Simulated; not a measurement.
# CH7AlGeS: single points with varied inputs

Aim: run CH7AlGeS under a spread of inputs, and see what each costs and gives.

The runs use an electronic-structure code, Gaussian basis; the settings change from run to run.

### Step 1. The geometry

An earlier PBE0-D4 in a triple-zeta def2 set relaxation fixed the geometry.

SMILES `[CH3][AlH][S][GeH3]`, 11 atoms, charge 0, spin multiplicity 1.

Atoms are counted from 1 here; the program's logs count them from 0.

Bond lengths: C1–Al2 1.948 Å, C1–H5 1.093 Å, C1–H6 1.095 Å, C1–H7 1.095 Å, Al2–S3 2.185 Å, Al2–H8 1.583 Å, S3–Ge4 2.224 Å, Ge4–H9 1.537 Å, Ge4–H10 1.534 Å, Ge4–H11 1.537 Å. Angles: Al2–C1–H5 111.4°, Al2–C1–H6 111.4°, Al2–C1–H7 111.4°, H5–C1–H6 107.8°, H5–C1–H7 107.8°, H6–C1–H7 106.7°, C1–Al2–S3 121.2°, C1–Al2–H8 124.3°, S3–Al2–H8 114.5°, Al2–S3–Ge4 101.1°, S3–Ge4–H9 110.6°, S3–Ge4–H10 106.1°, S3–Ge4–H11 110.6°, H9–Ge4–H10 110.0°, H9–Ge4–H11 109.5°, H10–Ge4–H11 110.0°.

Coordinates:

```mol
CH7AlGeS
  3D, bonds by distance, orders not assigned

 11 10  0  0  0  0  0  0  0  0999 V2000
   -1.6196    0.5505    0.0047 C   0  0
   -0.8950   -0.9533    1.0085 Al  0  0
    1.2141   -1.5030    0.8614 S   0  0
    1.9590    0.0313   -0.5656 Ge  0  0
   -2.6896    0.6752    0.1890 H   0  0
   -1.1220    1.4876    0.2743 H   0  0
   -1.4782    0.4174   -1.0726 H   0  0
   -1.7452   -1.8696    1.9794 H   0  0
    1.7478    1.4444    0.0021 H   0  0
    3.4577   -0.2454   -0.7437 H   0  0
    1.2362   -0.0920   -1.9169 H   0  0
  1  2  8  0
  2  3  8  0
  3  4  8  0
  1  5  8  0
  1  6  8  0
  1  7  8  0
  2  8  8  0
  4  9  8  0
  4 10  8  0
  4 11  8  0
M  END
```

### Step 2. revPBE0/pcseg-2

This run has atoms shaken by 0.15 Å, D3(BJ) with three-body dispersion.

The input, in.yaml:

```yaml
crystal:
  periodic: [false, false, false]
  atoms:
    - {symbol: C, position_ang: [-1.591151, 0.391952, 0.115929]}
    - {symbol: Al, position_ang: [-0.696804, -0.800804, 0.990631]}
    - {symbol: S, position_ang: [1.158885, -1.474763, 0.925433]}
    - {symbol: Ge, position_ang: [1.769797, -0.158791, -0.618984]}
    - {symbol: H, position_ang: [-2.627046, 0.918777, 0.225304]}
    - {symbol: H, position_ang: [-1.158884, 1.593569, 0.152852]}
    - {symbol: H, position_ang: [-1.503356, 0.779516, -0.951398]}
    - {symbol: H, position_ang: [-1.805606, -1.793763, 1.763409]}
    - {symbol: H, position_ang: [1.835431, 1.598630, 0.249562]}
    - {symbol: H, position_ang: [3.362554, -0.186150, -0.894083]}
    - {symbol: H, position_ang: [1.319624, -0.100332, -1.730324]}
basis:
  gaussian: {orbitals: pcseg-2}
hamiltonian: {xc: {name: revPBE0}, dispersion: d3bjatm}
output: {forces: true}
```

Run with:

```
$ dft run in.yaml --threads 4 --pin off --events-out ev --progress --plain --max-ram 10444MiB
```

The log of the run:

```text
Functional definition: revPBE0
  name "revPBE0"
  cite "Zhang & Yang, Phys. Rev. Lett. 80, 890 (1998) doi:10.1103/PhysRevLett.80.890"
  cite "Adamo & Barone, J. Chem. Phys. 110, 6158 (1999) doi:10.1063/1.478522"
  cite "Perdew, Burke & Ernzerhof, Phys. Rev. Lett. 77, 3865 (1996) doi:10.1103/PhysRevLett.77.3865"
  parameter a = 0.25
  parameter kappa = 1.245
  parameter beta = 0.06672455060314922
  exchange = (1 - a)*pbe_x(kappa = kappa, mu = beta*pi^2/3) + a*exact_x
  correlation = pbe_c(beta = beta)
1472 factors; their error is unknown
mean field evaluation 1: about -75085.6276 eV, gradient 5.5e1 eV
mean field evaluation 2: about -75081.2467 eV, gradient 6.2e1 eV
mean field evaluation 4: about -75092.4091 eV, gradient 2.7e0 eV
mean field evaluation 8: about -75092.4245 eV, gradient 4.9e-2 eV
mean field evaluation 16: about -75092.7298 eV, gradient 9.0e-5 eV
mean field -75092.72978863 eV, -2759.6069200519 hartree, gradient 3.1e-5 eV, S^2 0.000000; 0 other end points of the search recorded, 0 dependent functions left out
the calculation of the forces begins
reference -75092.72984534 eV, -2759.6069221358 hartree; 37, 37 occupied and 202, 202 virtual orbitals, 1472 factors
Total energy: -75093.31483340 eV, -2759.6284200506 hartree
Atom 0 at    -1.591151     0.391952     0.115929 Å, force    -3.026883    10.239493    -4.406682 eV/Å
Atom 1 at    -0.696804    -0.800804     0.990631 Å, force    -3.604575    -2.935413     3.052177 eV/Å
Atom 2 at     1.158885    -1.474763     0.925433 Å, force     3.562393    -2.328453     0.533289 eV/Å
Atom 3 at     1.769797    -0.158791    -0.618984 Å, force     7.658830     3.658545    11.194762 eV/Å
Atom 4 at    -2.627046     0.918777     0.225304 Å, force     1.016774    -2.142490     0.625338 eV/Å
Atom 5 at    -1.158884     1.593569     0.152852 Å, force     0.112514    -2.621113     1.203709 eV/Å
Atom 6 at    -1.503356     0.779516    -0.951398 Å, force     0.164195    -1.913969     0.026151 eV/Å
Atom 7 at    -1.805606    -1.793763     1.763409 Å, force     0.876433     0.458274    -0.049636 eV/Å
Atom 8 at     1.835431     1.598630     0.249562 Å, force    -0.407625    -2.385431    -1.380576 eV/Å
Atom 9 at     3.362554    -0.186150    -0.894083 Å, force    -0.942000    -0.421869     0.405090 eV/Å
Atom 10 at     1.319624    -0.100332    -1.730324 Å, force    -5.410055     0.392426   -11.203621 eV/Å
Dipole moment:    -0.029706     0.251689    -0.351189 e Å
```

It took 3 s on 4 threads, shared host; peak memory 0.76 GiB.

Largest force 14.049 eV/Å, dipole 2.08 D.

### Step 3. SPW92/def2-SVPD

This run has density fitting with def2-universal-jkfit.

The input, in.yaml:

```yaml
crystal:
  periodic: [false, false, false]
  atoms:
    - {symbol: C, position_ang: [-1.619553, 0.550544, 0.004750]}
    - {symbol: Al, position_ang: [-0.894997, -0.953334, 1.008544]}
    - {symbol: S, position_ang: [1.214137, -1.502979, 0.861375]}
    - {symbol: Ge, position_ang: [1.958972, 0.031296, -0.565590]}
    - {symbol: H, position_ang: [-2.689550, 0.675188, 0.189010]}
    - {symbol: H, position_ang: [-1.121960, 1.487595, 0.274267]}
    - {symbol: H, position_ang: [-1.478230, 0.417431, -1.072554]}
    - {symbol: H, position_ang: [-1.745205, -1.869627, 1.979443]}
    - {symbol: H, position_ang: [1.747774, 1.444399, 0.002102]}
    - {symbol: H, position_ang: [3.457678, -0.245390, -0.743731]}
    - {symbol: H, position_ang: [1.236234, -0.092023, -1.916916]}
basis:
  gaussian: {orbitals: def2-SVPD, fitting: {mean_field: def2-universal-jkfit}}
hamiltonian: {xc: {name: SPW92}}
output: {forces: true}
```

The command is unchanged.

The log of the run:

```text
Functional definition: SPW92
  name "SPW92"
  cite "Dirac, Proc. Camb. Phil. Soc. 26, 376 (1930) doi:10.1017/S0305004100016108"
  cite "Slater, Phys. Rev. 81, 385 (1951) doi:10.1103/PhysRev.81.385"
  cite "Perdew & Wang, Phys. Rev. B 45, 13244 (1992) doi:10.1103/PhysRevB.45.13244"
  exchange = slater_x
  correlation = pw_c
723 factors; integrals over basis functions are off by at most 3.8e-1 eV
mean field evaluation 1: about -74916.6672 eV, gradient 6.5e1 eV
mean field evaluation 2: about -74900.4647 eV, gradient 9.2e1 eV
mean field evaluation 4: about -74926.4958 eV, gradient 4.9e0 eV
mean field evaluation 8: about -74926.5629 eV, gradient 1.3e-1 eV
mean field evaluation 16: about -74926.5629 eV, gradient 3.7e-5 eV
mean field -74926.56289153 eV, -2753.5003992154 hartree, gradient 3.7e-5 eV, S^2 0.000000; 0 other end points of the search recorded, 0 dependent functions left out
the calculation of the forces begins
reference -74926.56294605 eV, -2753.5004012191 hartree; 37, 37 occupied and 128, 128 virtual orbitals, 723 factors
Total energy: -74926.56294605 eV, -2753.5004012191 hartree
Atom 0 at    -1.619553     0.550544     0.004750 Å, force     0.261081    -0.526109     0.347426 eV/Å
Atom 1 at    -0.894997    -0.953334     1.008544 Å, force    -0.062076     0.202873    -0.146315 eV/Å
Atom 2 at     1.214137    -1.502979     0.861375 Å, force     0.064376    -0.062865     0.033715 eV/Å
Atom 3 at     1.958972     0.031296    -0.565590 Å, force    -0.030372     0.004483     0.004855 eV/Å
Atom 4 at    -2.689550     0.675188     0.189010 Å, force    -0.529820     0.050435     0.100921 eV/Å
Atom 5 at    -1.121960     1.487595     0.274267 Å, force     0.281168     0.479206     0.131598 eV/Å
Atom 6 at    -1.478230     0.417431    -1.072554 Å, force     0.098935    -0.068385    -0.558119 eV/Å
Atom 7 at    -1.745205    -1.869627     1.979443 Å, force    -0.046047    -0.108334     0.099401 eV/Å
Atom 8 at     1.747774     1.444399     0.002102 Å, force    -0.038628     0.079002     0.051690 eV/Å
Atom 9 at     3.457678    -0.245390    -0.743731 Å, force     0.072932    -0.031359     0.005780 eV/Å
Atom 10 at     1.236234    -0.092023    -1.916916 Å, force    -0.071550    -0.018947    -0.070952 eV/Å
Dipole moment:    -0.126929     0.306890    -0.209455 e Å
```

Run time: 0.75 s. Hardware: 4 threads, shared host.

Largest force 0.682 eV/Å, dipole 1.89 D.

### Step 4. wB97X/aug-cc-pVTZ

Changes to in.yaml since step 3:

```diff
@@ -15,4 +15,4 @@
 basis:
-  gaussian: {orbitals: def2-SVPD, fitting: {mean_field: def2-universal-jkfit}}
-hamiltonian: {xc: {name: SPW92}}
+  gaussian: {orbitals: aug-cc-pVTZ}
+hamiltonian: {xc: {name: wB97X}}
 output: {forces: true}
```

Same command.

The log of the run:

```text
Functional definition: wB97X
  name "wB97X"
  cite "Chai & Head-Gordon, J. Chem. Phys. 128, 084106 (2008) doi:10.1063/1.2834918"
  cite "Becke, J. Chem. Phys. 107, 8554 (1997) doi:10.1063/1.475007"
  parameter omega = 0.3/bohr
  parameter cx = 0.157706
  parameter cx1 = 0.726479
  parameter cx2 = 1.04760
  parameter cx3 = -5.70635
  parameter cx4 = 13.2794
  parameter css1 = -4.33879
  parameter css2 = 18.2308
  parameter css3 = -31.7430
  parameter css4 = 17.2901
  parameter cos1 = 2.37031
  parameter cos2 = -11.3995
  parameter cos3 = 6.58405
  parameter cos4 = -3.78132
  # The coefficients of nought are those of the uniform gas.
  exchange = spin_sum(e_x_unif_sr(omega)*poly(b97_u_x, 1 - cx, cx1, cx2, cx3, cx4)) + cx*exact_x_sr(omega)
      + exact_x_lr(omega)
  correlation = spin_sum(e_c_pw_same_spin*poly(b97_u_same, 1, css1, css2, css3, css4))
      + integral(e_c_pw_opposite_spin*poly(b97_u_opposite, 1, cos1, cos2, cos3, cos4))
1815 factors; their error is unknown
658 factors; integrals over basis functions are off by at most 2.5e-5 eV
mean field evaluation 1: about -75101.7417 eV, gradient 4.5e1 eV
mean field evaluation 2: about -75103.9210 eV, gradient 3.3e1 eV
mean field evaluation 4: about -75106.2992 eV, gradient 1.2e0 eV
mean field evaluation 8: about -75106.4685 eV, gradient 4.4e-1 eV
mean field evaluation 16: about -75106.4687 eV, gradient 2.3e-5 eV
mean field -75106.46867475 eV, -2760.1118148041 hartree, gradient 2.7e-5 eV, S^2 0.000000; 0 other end points of the search recorded, 0 dependent functions left out
the calculation of the forces begins
reference -75106.46861303 eV, -2760.1118125358 hartree; 37, 37 occupied and 329, 329 virtual orbitals, 1815 factors
Total energy: -75106.46861303 eV, -2760.1118125358 hartree
Atom 0 at    -1.619553     0.550544     0.004750 Å, force    -0.018939     0.020231    -0.011734 eV/Å
Atom 1 at    -0.894997    -0.953334     1.008544 Å, force    -0.046070    -0.066273     0.064547 eV/Å
Atom 2 at     1.214137    -1.502979     0.861375 Å, force    -0.013283     0.072797    -0.052973 eV/Å
Atom 3 at     1.958972     0.031296    -0.565590 Å, force     0.102340     0.028589    -0.050843 eV/Å
Atom 4 at    -2.689550     0.675188     0.189010 Å, force     0.075639     0.006340    -0.024685 eV/Å
Atom 5 at    -1.121960     1.487595     0.274267 Å, force    -0.031520    -0.048506    -0.024100 eV/Å
Atom 6 at    -1.478230     0.417431    -1.072554 Å, force    -0.009286     0.018393     0.059427 eV/Å
Atom 7 at    -1.745205    -1.869627     1.979443 Å, force     0.018462     0.035968    -0.034009 eV/Å
Atom 8 at     1.747774     1.444399     0.002102 Å, force     0.000578    -0.103455    -0.034529 eV/Å
Atom 9 at     3.457678    -0.245390    -0.743731 Å, force    -0.114285     0.029730     0.006769 eV/Å
Atom 10 at     1.236234    -0.092023    -1.916916 Å, force     0.036365     0.006186     0.102131 eV/Å
Dipole moment:    -0.152008     0.310430    -0.205299 e Å
```

It took 20 s on 4 threads, shared host; peak memory 2.3 GiB.

Largest force 0.118 eV/Å, dipole 1.93 D.

### Step 5. BLYP/def2-SVPD

This run has atoms shaken by 0.08 Å.

The input, in.yaml:

```yaml
crystal:
  periodic: [false, false, false]
  atoms:
    - {symbol: C, position_ang: [-1.543600, 0.657930, -0.020257]}
    - {symbol: Al, position_ang: [-0.917970, -0.895763, 1.013815]}
    - {symbol: S, position_ang: [1.192076, -1.576732, 0.843642]}
    - {symbol: Ge, position_ang: [1.941176, -0.114335, -0.480121]}
    - {symbol: H, position_ang: [-2.515408, 0.665797, 0.156813]}
    - {symbol: H, position_ang: [-1.071688, 1.455923, 0.257815]}
    - {symbol: H, position_ang: [-1.468518, 0.399991, -1.067207]}
    - {symbol: H, position_ang: [-1.833396, -1.890215, 2.028796]}
    - {symbol: H, position_ang: [1.797349, 1.594085, -0.000690]}
    - {symbol: H, position_ang: [3.495998, -0.348066, -0.665092]}
    - {symbol: H, position_ang: [1.171807, -0.052451, -1.973677]}
basis:
  gaussian: {orbitals: def2-SVPD}
hamiltonian: {xc: {name: BLYP}}
output: {forces: true}
```

The command is unchanged.

The log of the run:

```text
Functional definition: BLYP
  name "BLYP"
  cite "Becke, Phys. Rev. A 38, 3098 (1988) doi:10.1103/PhysRevA.38.3098"
  cite "Lee, Yang & Parr, Phys. Rev. B 37, 785 (1988) doi:10.1103/PhysRevB.37.785"
  parameter beta = 0.0042
  parameter a = 0.04918
  parameter b = 0.132
  parameter c = 0.2533
  parameter d = 0.349
  exchange = b88_x(beta = beta)
  correlation = lyp_c(a = a, b = b, c = c, d = d)
1525 factors; their error is unknown
mean field evaluation 1: about -75077.4808 eV, gradient 7.0e1 eV
mean field evaluation 2: about -75058.0096 eV, gradient 9.9e1 eV
mean field evaluation 4: about -75088.8566 eV, gradient 7.9e0 eV
mean field evaluation 8: about -75089.0519 eV, gradient 2.2e-1 eV
mean field evaluation 16: about -75088.9945 eV, gradient 2.0e-4 eV
mean field -75088.99447657 eV, -2759.4696498655 hartree, gradient 1.7e-5 eV, S^2 0.000000; 0 other end points of the search recorded, 0 dependent functions left out
the calculation of the forces begins
reference -75088.99489610 eV, -2759.4696652828 hartree; 37, 37 occupied and 128, 128 virtual orbitals, 1525 factors
Total energy: -75088.99489610 eV, -2759.4696652828 hartree
Atom 0 at    -1.543600     0.657930    -0.020257 Å, force     1.350400    -6.052487    -1.626605 eV/Å
Atom 1 at    -0.917970    -0.895763     1.013815 Å, force    -0.571198    -0.813912     0.682565 eV/Å
Atom 2 at     1.192076    -1.576732     0.843642 Å, force    -0.775126    -1.637017     1.562757 eV/Å
Atom 3 at     1.941176    -0.114335    -0.480121 Å, force     0.799858     3.910143    -2.562906 eV/Å
Atom 4 at    -2.515408     0.665797     0.156813 Å, force    -5.209978     0.555013     1.126707 eV/Å
Atom 5 at    -1.071688     1.455923     0.257815 Å, force     3.045132     5.517846     1.450803 eV/Å
Atom 6 at    -1.468518     0.399991    -1.067207 Å, force     0.504565     0.134209    -0.928890 eV/Å
Atom 7 at    -1.833396    -1.890215     2.028796 Å, force     0.537322     0.677742    -0.644229 eV/Å
Atom 8 at     1.797349     1.594085    -0.000690 Å, force     0.107421    -2.001427    -0.295852 eV/Å
Atom 9 at     3.495998    -0.348066    -0.665092 Å, force    -0.469801    -0.026465    -0.000756 eV/Å
Atom 10 at     1.171807    -0.052451    -1.973677 Å, force     0.681405    -0.263644     1.236406 eV/Å
Dipole moment:    -0.266338     0.129443    -0.056339 e Å
```

It took 1.8 s on 4 threads, shared host.

Largest force 6.467 eV/Å, dipole 1.45 D.

### Step 6. MP2/x2c-TZVPPall

Options: correlated electrons set to outside_noble_gas.

The input, in.yaml:

```yaml
crystal:
  periodic: [false, false, false]
  atoms:
    - {symbol: C, position_ang: [-1.619553, 0.550544, 0.004750]}
    - {symbol: Al, position_ang: [-0.894997, -0.953334, 1.008544]}
    - {symbol: S, position_ang: [1.214137, -1.502979, 0.861375]}
    - {symbol: Ge, position_ang: [1.958972, 0.031296, -0.565590]}
    - {symbol: H, position_ang: [-2.689550, 0.675188, 0.189010]}
    - {symbol: H, position_ang: [-1.121960, 1.487595, 0.274267]}
    - {symbol: H, position_ang: [-1.478230, 0.417431, -1.072554]}
    - {symbol: H, position_ang: [-1.745205, -1.869627, 1.979443]}
    - {symbol: H, position_ang: [1.747774, 1.444399, 0.002102]}
    - {symbol: H, position_ang: [3.457678, -0.245390, -0.743731]}
    - {symbol: H, position_ang: [1.236234, -0.092023, -1.916916]}
basis:
  gaussian: {orbitals: x2c-TZVPPall}
hamiltonian: {xc: {name: HF}}
correlation: {method: mp2, electrons: outside_noble_gas}
output: {forces: true}
```

Launched as before.

The log of the run:

```text
Functional definition: HF
  name "HF"
  cite "Fock, Z. Phys. 61, 126 (1930) doi:10.1007/BF01340294"
  parent pbe
  exchange = exact_x
  correlation = 0
1533 factors; integrals over basis functions are off by at most 1.2e-3 eV
mean field evaluation 1: about -75648.0405 eV, gradient 3.0e1 eV
mean field evaluation 2: about -75648.2335 eV, gradient 3.0e1 eV
mean field evaluation 4: about -75650.9784 eV, gradient 3.2e0 eV
mean field evaluation 8: about -75651.0221 eV, gradient 2.2e-1 eV
mean field -75651.02246183 eV, -2780.1237973676 hartree, gradient 6.5e-6 eV, S^2 0.000000; 0 other end points of the search recorded, 0 dependent functions left out
25 core orbitals not correlated: weight in the atoms' cores, before any rotation towards them, 0.999 or more for the frozen orbitals, at most 0.000 for the correlated occupied ones
reference -75651.02246183 eV, -2780.1237973676 hartree; 12, 12 occupied and 224, 224 virtual orbitals, 1533 factors
second order -15.20410874 eV of doubles, -0.00000000 eV of singles
the calculation of the forces begins
mean field evaluation 16: about -75650.7527 eV, gradient 1.6e0 eV
Total energy: -75666.22657057 eV, -2780.6825380580 hartree
Relativity: scalar
Atom 0 at    -1.619553     0.550544     0.004750 Å, force    -0.076853     0.145681    -0.096161 eV/Å
Atom 1 at    -0.894997    -0.953334     1.008544 Å, force    -0.094639    -0.144954     0.141255 eV/Å
Atom 2 at     1.214137    -1.502979     0.861375 Å, force     0.037447    -0.079156     0.053966 eV/Å
Atom 3 at     1.958972     0.031296    -0.565590 Å, force     0.077986     0.136978    -0.130270 eV/Å
Atom 4 at    -2.689550     0.675188     0.189010 Å, force     0.115629    -0.000280    -0.030217 eV/Å
Atom 5 at    -1.121960     1.487595     0.274267 Å, force    -0.055640    -0.098173    -0.031878 eV/Å
Atom 6 at    -1.478230     0.417431    -1.072554 Å, force    -0.016936     0.018829     0.115192 eV/Å
Atom 7 at    -1.745205    -1.869627     1.979443 Å, force     0.067258     0.091641    -0.092184 eV/Å
Atom 8 at     1.747774     1.444399     0.002102 Å, force     0.006235    -0.092123    -0.034400 eV/Å
Atom 9 at     3.457678    -0.245390    -0.743731 Å, force    -0.099012     0.014185     0.015057 eV/Å
Atom 10 at     1.236234    -0.092023    -1.916916 Å, force     0.038525     0.007373     0.089640 eV/Å
Dipole moment:    -0.124973     0.281426    -0.189613 e Å
```

Run time: 12 s. Hardware: 4 threads, shared host; peak memory 0.78 GiB.

Largest force 0.223 eV/Å, dipole 1.74 D.

### Step 7. wB97/def2-mTZVP

Set apart from the defaults: charge -1, multiplicity 2, relativity set to none, high accuracy.

Changes to in.yaml since step 6:

```diff
@@ -15,5 +15,6 @@
 basis:
-  gaussian: {orbitals: x2c-TZVPPall}
-hamiltonian: {xc: {name: HF}}
-correlation: {method: mp2, electrons: outside_noble_gas}
-output: {forces: true}
+  gaussian: {orbitals: def2-mTZVP}
+total_charge: -1
+magnetization: {spin_polarized: true, initial_magnetization: 1}
+hamiltonian: {xc: {name: wB97}, pseudopotentials: {relativity: none}}
+accuracy: high
```

Same command.

The log of the run:

```text
Functional definition: wB97
  name "wB97"
  cite "Chai & Head-Gordon, J. Chem. Phys. 128, 084106 (2008) doi:10.1063/1.2834918"
  cite "Becke, J. Chem. Phys. 107, 8554 (1997) doi:10.1063/1.475007"
  parameter omega = 0.4/bohr
  parameter cx1 = 1.13116
  parameter cx2 = -2.74915
  parameter cx3 = 12.0900
  parameter cx4 = -5.71642
  parameter css1 = -2.55352
  parameter css2 = 11.8926
  parameter css3 = -26.9452
  parameter css4 = 17.0927
  parameter cos1 = 3.99051
  parameter cos2 = -17.0066
  parameter cos3 = 1.07292
  parameter cos4 = 8.88211
  # The coefficients of nought are those of the uniform gas.
  exchange = spin_sum(e_x_unif_sr(omega)*poly(b97_u_x, 1, cx1, cx2, cx3, cx4)) + exact_x_lr(omega)
  correlation = spin_sum(e_c_pw_same_spin*poly(b97_u_same, 1, css1, css2, css3, css4))
      + integral(e_c_pw_opposite_spin*poly(b97_u_opposite, 1, cos1, cos2, cos3, cos4))
2455 factors; integrals over basis functions are off by at most 1.0e-8 eV
709 factors; integrals over basis functions are off by at most 8.7e-9 eV
mean field evaluation 1: about -75102.2621 eV, gradient 2.6e1 eV
mean field evaluation 2: about -75103.6793 eV, gradient 2.3e1 eV
mean field evaluation 4: about -75105.2491 eV, gradient 1.2e0 eV
mean field evaluation 8: about -75105.2816 eV, gradient 2.3e-1 eV
mean field evaluation 16: about -75106.5363 eV, gradient 4.2e-3 eV
mean field evaluation 32: about -75105.6711 eV, gradient 4.2e0 eV
mean field -75106.53629609 eV, -2760.1142998426 hartree, gradient 2.5e-8 eV, S^2 0.754625; 4 other end points of the search recorded, 0 dependent functions left out
reference -75106.53629535 eV, -2760.1142998153 hartree; 38, 37 occupied and 82, 83 virtual orbitals, 2455 factors
Total energy: -75106.53629535 eV, -2760.1142998153 hartree
```

Run time: 23 s. Hardware: 4 threads, shared host; peak memory 1.2 GiB.

⟨S²⟩ 0.755.

[end of part 1 of 2]
